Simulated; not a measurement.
# C2H4FNOSi: a spread of methods and bases

Aim: run C2H4FNOSi under a spread of inputs, and see what each costs and gives.

The runs use an electronic-structure code, Gaussian basis; the settings change from run to run.

### 1 The relaxed structure

An earlier PBE0-D4 in a triple-zeta def2 set relaxation fixed the geometry.

SMILES `F[SiH]1COC=N1`, 10 atoms, charge 0, spin multiplicity 1.

Atoms are counted from 1 here; the program's logs count them from 0.

Bond lengths: F1–Si2 1.594 Å, Si2–C3 1.892 Å, Si2–N6 1.728 Å, Si2–H7 1.476 Å, C3–O4 1.447 Å, C3–H8 1.092 Å, C3–H9 1.091 Å, O4–C5 1.347 Å, C5–N6 1.267 Å, C5–H10 1.090 Å. Angles: F1–Si2–C3 112.2°, F1–Si2–N6 112.6°, F1–Si2–H7 106.3°, C3–Si2–N6 93.2°, C3–Si2–H7 117.3°, N6–Si2–H7 115.2°, Si2–C3–O4 102.5°, Si2–C3–H8 114.5°, Si2–C3–H9 115.3°, O4–C3–H8 107.6°, O4–C3–H9 107.9°, H8–C3–H9 108.5°, C3–O4–C5 111.6°, O4–C5–N6 125.4°, O4–C5–H10 110.3°, N6–C5–H10 124.4°, Si2–N6–C5 107.3°.

### 2 CAM-B3LYP/def2-TZVP

This run has charge -1, multiplicity 2, restricted open-shell orbitals, D3(BJ) with three-body dispersion.

The input, in.yaml:

```yaml
crystal:
  periodic: [false, false, false]
  atoms:
    - {symbol: F, position_ang: [-2.102318, -1.020022, 0.580270]}
    - {symbol: Si, position_ang: [-0.705523, -0.312453, 0.879085]}
    - {symbol: C, position_ang: [0.641588, -0.845555, -0.338269]}
    - {symbol: O, position_ang: [0.889237, 0.370480, -1.081568]}
    - {symbol: C, position_ang: [0.158273, 1.398502, -0.609249]}
    - {symbol: N, position_ang: [-0.666202, 1.331935, 0.350358]}
    - {symbol: H, position_ang: [-0.437652, -0.517235, 2.316303]}
    - {symbol: H, position_ang: [1.582327, -1.144309, 0.128985]}
    - {symbol: H, position_ang: [0.347753, -1.618961, -1.050195]}
    - {symbol: H, position_ang: [0.375517, 2.306420, -1.172818]}
basis:
  gaussian: {orbitals: def2-TZVP}
total_charge: -1
magnetization: {spin_polarized: false, initial_magnetization: 1}
hamiltonian: {xc: {name: CAM-B3LYP}, dispersion: d3bjatm}
```

Started as:

```console
$ dft run in.yaml --threads 4 --pin off --events-out ev --progress --plain --max-ram 10444MiB
```

Log:

```text
Functional definition: CAM-B3LYP
  name "CAM-B3LYP"
  cite "Yanai, Tew & Handy, Chem. Phys. Lett. 393, 51 (2004) doi:10.1016/j.cplett.2004.06.011"
  cite "Iikura, Tsuneda, Yanai & Hirao, J. Chem. Phys. 115, 3540 (2001) doi:10.1063/1.1383587"
  cite "Becke, Phys. Rev. A 38, 3098 (1988) doi:10.1103/PhysRevA.38.3098"
  cite "Lee, Yang & Parr, Phys. Rev. B 37, 785 (1988) doi:10.1103/PhysRevB.37.785"
  cite "Vosko, Wilk & Nusair, Can. J. Phys. 58, 1200 (1980) doi:10.1139/p80-159"
  parameter alpha = 0.19
  parameter beta = 0.46
  parameter omega = 0.33/bohr
  parameter ac = 0.81
  # Exact exchange under (alpha + beta erf(omega r))/r, Becke's under what is left of 1/r.
  exchange = (1 - alpha - beta)*b88_x + beta*b88_x_sr(omega) + alpha*exact_x + beta*exact_x_lr(omega)
  correlation = (1 - ac)*vwn5_c + ac*lyp_c
1259 factors; their error is unknown
321 factors; integrals over basis functions are off by at most 1.3e-5 eV
mean field evaluation 1: about -16266.5990 eV, gradient 5.0e1 eV
mean field evaluation 2: about -16255.6740 eV, gradient 8.0e1 eV
mean field evaluation 4: about -16271.8723 eV, gradient 5.6e0 eV
mean field evaluation 8: about -16271.9793 eV, gradient 3.2e-1 eV
mean field evaluation 16: about -16272.0096 eV, gradient 3.8e-3 eV
mean field evaluation 32: about -16271.7655 eV, gradient 1.7e0 eV
mean field -16272.00958641 eV, -597.9853227363 hartree, gradient 4.9e-5 eV, S^2 0.750000; 6 other end points of the search recorded, 0 dependent functions left out
reference -16272.00971900 eV, -597.9853276090 hartree; 28, 27 occupied and 188, 189 virtual orbitals, 1259 factors
Total energy: -16272.18589346 eV, -597.9918019009 hartree
```

Wall time 6 s (4 threads of Intel Xeon 6975P-C, shared host); peak memory 0.96 GiB.

### 3 RPBE/6-31G*

Set apart from the defaults: atoms shaken by 0.08 Å.

The input, in.yaml:

```yaml
crystal:
  periodic: [false, false, false]
  atoms:
    - {symbol: F, position_ang: [-1.950274, -0.977150, 0.502065]}
    - {symbol: Si, position_ang: [-0.816272, -0.225256, 0.766768]}
    - {symbol: C, position_ang: [0.602532, -1.086528, -0.281669]}
    - {symbol: O, position_ang: [0.864529, 0.455903, -1.235677]}
    - {symbol: C, position_ang: [0.173974, 1.422001, -0.774950]}
    - {symbol: N, position_ang: [-0.652262, 1.243183, 0.492987]}
    - {symbol: H, position_ang: [-0.380142, -0.411902, 2.218302]}
    - {symbol: H, position_ang: [1.558762, -1.059009, 0.130071]}
    - {symbol: H, position_ang: [0.267662, -1.619984, -1.095347]}
    - {symbol: H, position_ang: [0.416394, 2.266362, -1.240234]}
basis:
  gaussian: {orbitals: "6-31G*"}
hamiltonian: {xc: {name: RPBE}}
output: {forces: true}
```

Same command.

Log:

```text
Functional definition: RPBE
  name "RPBE"
  cite "Hammer, Hansen & Nørskov, Phys. Rev. B 59, 7413 (1999) doi:10.1103/PhysRevB.59.7413"
  cite "Perdew, Burke & Ernzerhof, Phys. Rev. Lett. 77, 3865 (1996) doi:10.1103/PhysRevLett.77.3865"
  parameter kappa = 0.804
  parameter beta = 0.06672455060314922
  exchange = rpbe_x(kappa = kappa, mu = beta*pi^2/3)
  correlation = pbe_c(beta = beta)
1147 factors; their error is unknown
mean field evaluation 1: about -16254.5464 eV, gradient 7.4e1 eV
mean field evaluation 2: about -16159.5698 eV, gradient 1.6e2 eV
mean field evaluation 4: about -16263.5385 eV, gradient 2.9e1 eV
mean field evaluation 8: about -16265.6803 eV, gradient 1.1e0 eV
mean field evaluation 16: about -16265.5937 eV, gradient 3.4e-3 eV
mean field -16265.59365408 eV, -597.7495415721 hartree, gradient 2.2e-5 eV, S^2 0.000000; 0 other end points of the search recorded, 0 dependent functions left out
the calculation of the forces begins
reference -16265.59368471 eV, -597.7495426977 hartree; 27, 27 occupied and 75, 75 virtual orbitals, 1147 factors
Total energy: -16265.59368471 eV, -597.7495426977 hartree
Atom 0 at    -1.950274    -0.977150     0.502065 Å, force   -13.343125    -8.251867    -3.042350 eV/Å
Atom 1 at    -0.816272    -0.225256     0.766768 Å, force    12.795099    -2.019798     6.299112 eV/Å
Atom 2 at     0.602532    -1.086528    -0.281669 Å, force    -1.996974     4.721191     0.504707 eV/Å
Atom 3 at     0.864529     0.455903    -1.235677 Å, force     0.796847    -2.500296    -0.347080 eV/Å
Atom 4 at     0.173974     1.422001    -0.774950 Å, force    -4.047763    -4.669730     7.849088 eV/Å
Atom 5 at    -0.652262     1.243183     0.492987 Å, force     3.664167    11.409347    -7.566271 eV/Å
Atom 6 at    -0.380142    -0.411902     2.218302 Å, force    -0.400241    -0.285691    -0.117675 eV/Å
Atom 7 at     1.558762    -1.059009     0.130071 Å, force     2.086619    -0.834639     0.442726 eV/Å
Atom 8 at     0.267662    -1.619984    -1.095347 Å, force     0.037140    -2.135463    -2.104294 eV/Å
Atom 9 at     0.416394     2.266362    -1.240234 Å, force     0.408231     4.566947    -1.917964 eV/Å
Dipole moment:     0.305925    -0.230841    -0.428853 e Å
```

Run time: 0.6 s. Hardware: 4 threads of Intel Xeon 6975P-C, shared host.

Largest force 15.981 eV/Å, dipole 2.76 D.

### 4 wB97X-V/def2-TZVPP

Set apart from the defaults: the search for lower states set to full.

The input, in.yaml:

```yaml
crystal:
  periodic: [false, false, false]
  atoms:
    - {symbol: F, position_ang: [-2.102318, -1.020022, 0.580270]}
    - {symbol: Si, position_ang: [-0.705523, -0.312453, 0.879085]}
    - {symbol: C, position_ang: [0.641588, -0.845555, -0.338269]}
    - {symbol: O, position_ang: [0.889237, 0.370480, -1.081568]}
    - {symbol: C, position_ang: [0.158273, 1.398502, -0.609249]}
    - {symbol: N, position_ang: [-0.666202, 1.331935, 0.350358]}
    - {symbol: H, position_ang: [-0.437652, -0.517235, 2.316303]}
    - {symbol: H, position_ang: [1.582327, -1.144309, 0.128985]}
    - {symbol: H, position_ang: [0.347753, -1.618961, -1.050195]}
    - {symbol: H, position_ang: [0.375517, 2.306420, -1.172818]}
basis:
  gaussian: {orbitals: def2-TZVPP}
hamiltonian: {xc: {name: wB97X-V}}
scf: {lower_state_search: full}
```

Same command.

Log:

```text
Functional definition: wB97X-V
  name "wB97X-V"
  cite "Mardirossian & Head-Gordon, Phys. Chem. Chem. Phys. 16, 9904 (2014) doi:10.1039/C3CP54374A"
  cite "Becke, J. Chem. Phys. 107, 8554 (1997) doi:10.1063/1.475007"
  cite "Vydrov & Van Voorhis, J. Chem. Phys. 133, 244103 (2010) doi:10.1063/1.3521275"
  parameter omega = 0.3/bohr
  parameter cx = 0.167
  parameter cx1 = 0.603
  parameter cx2 = 1.194
  parameter css0 = 0.556
  parameter css1 = -0.257
  parameter cos0 = 1.219
  parameter cos1 = -1.850
  parameter b = 6.0
  parameter c = 0.01
  exchange = spin_sum(e_x_unif_sr(omega)*poly(b97_u_x, 1 - cx, cx1, cx2)) + cx*exact_x_sr(omega) + exact_x_lr(omega)
  correlation = spin_sum(e_c_pw_same_spin*poly(b97_u_same, css0, css1))
      + integral(e_c_pw_opposite_spin*poly(b97_u_opposite, cos0, cos1)) + vv10(b, c)
1349 factors; their error is unknown
298 factors; integrals over basis functions are off by at most 1.0e-5 eV
mean field evaluation 1: about -16266.9038 eV, gradient 5.6e1 eV
mean field evaluation 2: about -16267.5860 eV, gradient 5.5e1 eV
mean field evaluation 4: about -16272.4199 eV, gradient 2.9e0 eV
mean field evaluation 8: about -16272.4444 eV, gradient 6.5e-2 eV
mean field evaluation 16: about -16272.4539 eV, gradient 2.4e-4 eV
mean field -16272.45386071 eV, -598.0016495155 hartree, gradient 4.0e-5 eV, S^2 0.000000; 0 other end points of the search recorded, 0 dependent functions left out
reference -16272.45385877 eV, -598.0016494443 hartree; 27, 27 occupied and 226, 226 virtual orbitals, 1349 factors
Total energy: -16272.45385877 eV, -598.0016494443 hartree
```

It took 4 s on 4 threads of Intel Xeon 6975P-C, shared host; peak memory 0.67 GiB.

### 5 wB97/STO-3G

This run has a grid of angular degree 23, the search for lower states set to full.

in.yaml: that of step 4 with these lines changed.

```diff
@@ -14,4 +14,4 @@
 basis:
-  gaussian: {orbitals: def2-TZVPP}
-hamiltonian: {xc: {name: wB97X-V}}
+  gaussian: {orbitals: STO-3G, final_grid: {core_spheres: 8, valence_spheres: 7, degree: 23}}
+hamiltonian: {xc: {name: wB97}}
 scf: {lower_state_search: full}
```

The command is unchanged.

Log:

```text
Functional definition: wB97
  name "wB97"
  cite "Chai & Head-Gordon, J. Chem. Phys. 128, 084106 (2008) doi:10.1063/1.2834918"
  cite "Becke, J. Chem. Phys. 107, 8554 (1997) doi:10.1063/1.475007"
  parameter omega = 0.4/bohr
  parameter cx1 = 1.13116
  parameter cx2 = -2.74915
  parameter cx3 = 12.0900
  parameter cx4 = -5.71642
  parameter css1 = -2.55352
  parameter css2 = 11.8926
  parameter css3 = -26.9452
  parameter css4 = 17.0927
  parameter cos1 = 3.99051
  parameter cos2 = -17.0066
  parameter cos3 = 1.07292
  parameter cos4 = 8.88211
  # The coefficients of nought are those of the uniform gas.
  exchange = spin_sum(e_x_unif_sr(omega)*poly(b97_u_x, 1, cx1, cx2, cx3, cx4)) + exact_x_lr(omega)
  correlation = spin_sum(e_c_pw_same_spin*poly(b97_u_same, 1, css1, css2, css3, css4))
      + integral(e_c_pw_opposite_spin*poly(b97_u_opposite, 1, cos1, cos2, cos3, cos4))
514 factors; integrals over basis functions are off by at most 4.0e-5 eV
209 factors; integrals over basis functions are off by at most 1.2e-6 eV
mean field evaluation 1: about -16061.3697 eV, gradient 3.7e1 eV
mean field evaluation 2: about -16061.2621 eV, gradient 3.7e1 eV
mean field evaluation 4: about -16065.7477 eV, gradient 5.2e0 eV
mean field evaluation 8: about -16065.8263 eV, gradient 1.1e-1 eV
mean field evaluation 16: about -16065.8264 eV, gradient 2.7e-5 eV
mean field -16065.82639798 eV, -590.4082303174 hartree, gradient 2.7e-5 eV, S^2 0.000000; 0 other end points of the search recorded, 0 dependent functions left out
reference -16065.82639348 eV, -590.4082301521 hartree; 27, 27 occupied and 11, 11 virtual orbitals, 514 factors
Total energy: -16065.82639348 eV, -590.4082301521 hartree
```

Wall time 0.25 s (4 threads of Intel Xeon 6975P-C, shared host).

### 6 B3LYP/def2-SVPD

Options: multiplicity 3, finite nuclei.

in.yaml: that of step 5 with these lines changed.

```diff
@@ -14,4 +14,5 @@
 basis:
-  gaussian: {orbitals: STO-3G, final_grid: {core_spheres: 8, valence_spheres: 7, degree: 23}}
-hamiltonian: {xc: {name: wB97}}
-scf: {lower_state_search: full}
+  gaussian: {orbitals: def2-SVPD, nuclear_model: gaussian}
+magnetization: {spin_polarized: true, initial_magnetization: 2}
+hamiltonian: {xc: {name: B3LYP}}
+output: {forces: true}
```

The command is unchanged.

Log:

```text
Functional definition: B3LYP
  name "B3LYP"
  cite "Stephens, Devlin, Chabalowski & Frisch, J. Phys. Chem. 98, 11623 (1994) doi:10.1021/j100096a001"
  cite "Becke, Phys. Rev. A 38, 3098 (1988) doi:10.1103/PhysRevA.38.3098"
  cite "Lee, Yang & Parr, Phys. Rev. B 37, 785 (1988) doi:10.1103/PhysRevB.37.785"
  cite "Vosko, Wilk & Nusair, Can. J. Phys. 58, 1200 (1980) doi:10.1139/p80-159"
  parameter a0 = 0.2
  parameter ax = 0.72
  parameter ac = 0.81
  exchange = (1 - a0 - ax)*slater_x + ax*b88_x + a0*exact_x
  correlation = (1 - ac)*vwn_rpa_c + ac*lyp_c
1376 factors; their error is unknown
mean field evaluation 1: about -16247.9824 eV, gradient 4.8e1 eV
mean field evaluation 2: about -16189.3322 eV, gradient 1.1e2 eV
mean field evaluation 4: about -16257.4485 eV, gradient 2.0e1 eV
mean field evaluation 8: about -16259.2884 eV, gradient 5.9e-1 eV
mean field evaluation 16: about -16259.3363 eV, gradient 9.0e-3 eV
mean field evaluation 32: about -16259.3385 eV, gradient 1.5e-5 eV
mean field -16259.38108468 eV, -597.5212338576 hartree, gradient 4.0e-6 eV, S^2 2.006960; 4 other end points of the search recorded, 0 dependent functions left out
the calculation of the forces begins
reference -16259.38137113 eV, -597.5212443847 hartree; 28, 26 occupied and 134, 136 virtual orbitals, 1376 factors
Total energy: -16259.38137113 eV, -597.5212443847 hartree
Atom 0 at    -2.102318    -1.020022     0.580270 Å, force    -1.396261    -0.904687    -0.254424 eV/Å
Atom 1 at    -0.705523    -0.312453     0.879085 Å, force     0.036012    -0.056480     1.053737 eV/Å
Atom 2 at     0.641588    -0.845555    -0.338269 Å, force     0.202774     0.205239    -0.070011 eV/Å
Atom 3 at     0.889237     0.370480    -1.081568 Å, force     0.502338    -1.883772     0.213463 eV/Å
Atom 4 at     0.158273     1.398502    -0.609249 Å, force     3.996804     4.620667    -6.822896 eV/Å
Atom 5 at    -0.666202     1.331935     0.350358 Å, force    -3.273836    -1.655226     5.767414 eV/Å
Atom 6 at    -0.437652    -0.517235     2.316303 Å, force     0.002483     0.014021     0.042121 eV/Å
Atom 7 at     1.582327    -1.144309     0.128985 Å, force     0.201422    -0.199264     0.288352 eV/Å
Atom 8 at     0.347753    -1.618961    -1.050195 Å, force    -0.017115    -0.255603    -0.199722 eV/Å
Atom 9 at     0.375517     2.306420    -1.172818 Å, force    -0.254620     0.115106    -0.018035 eV/Å
Dipole moment:     0.265116    -0.291734     0.084213 e Å
```

Wall time 12 s (4 threads of Intel Xeon 6975P-C, shared host); peak memory 0.79 GiB.

Largest force 9.158 eV/Å, dipole 1.94 D, ⟨S²⟩ 2.007.

(Part 1 of 2 ends here.)
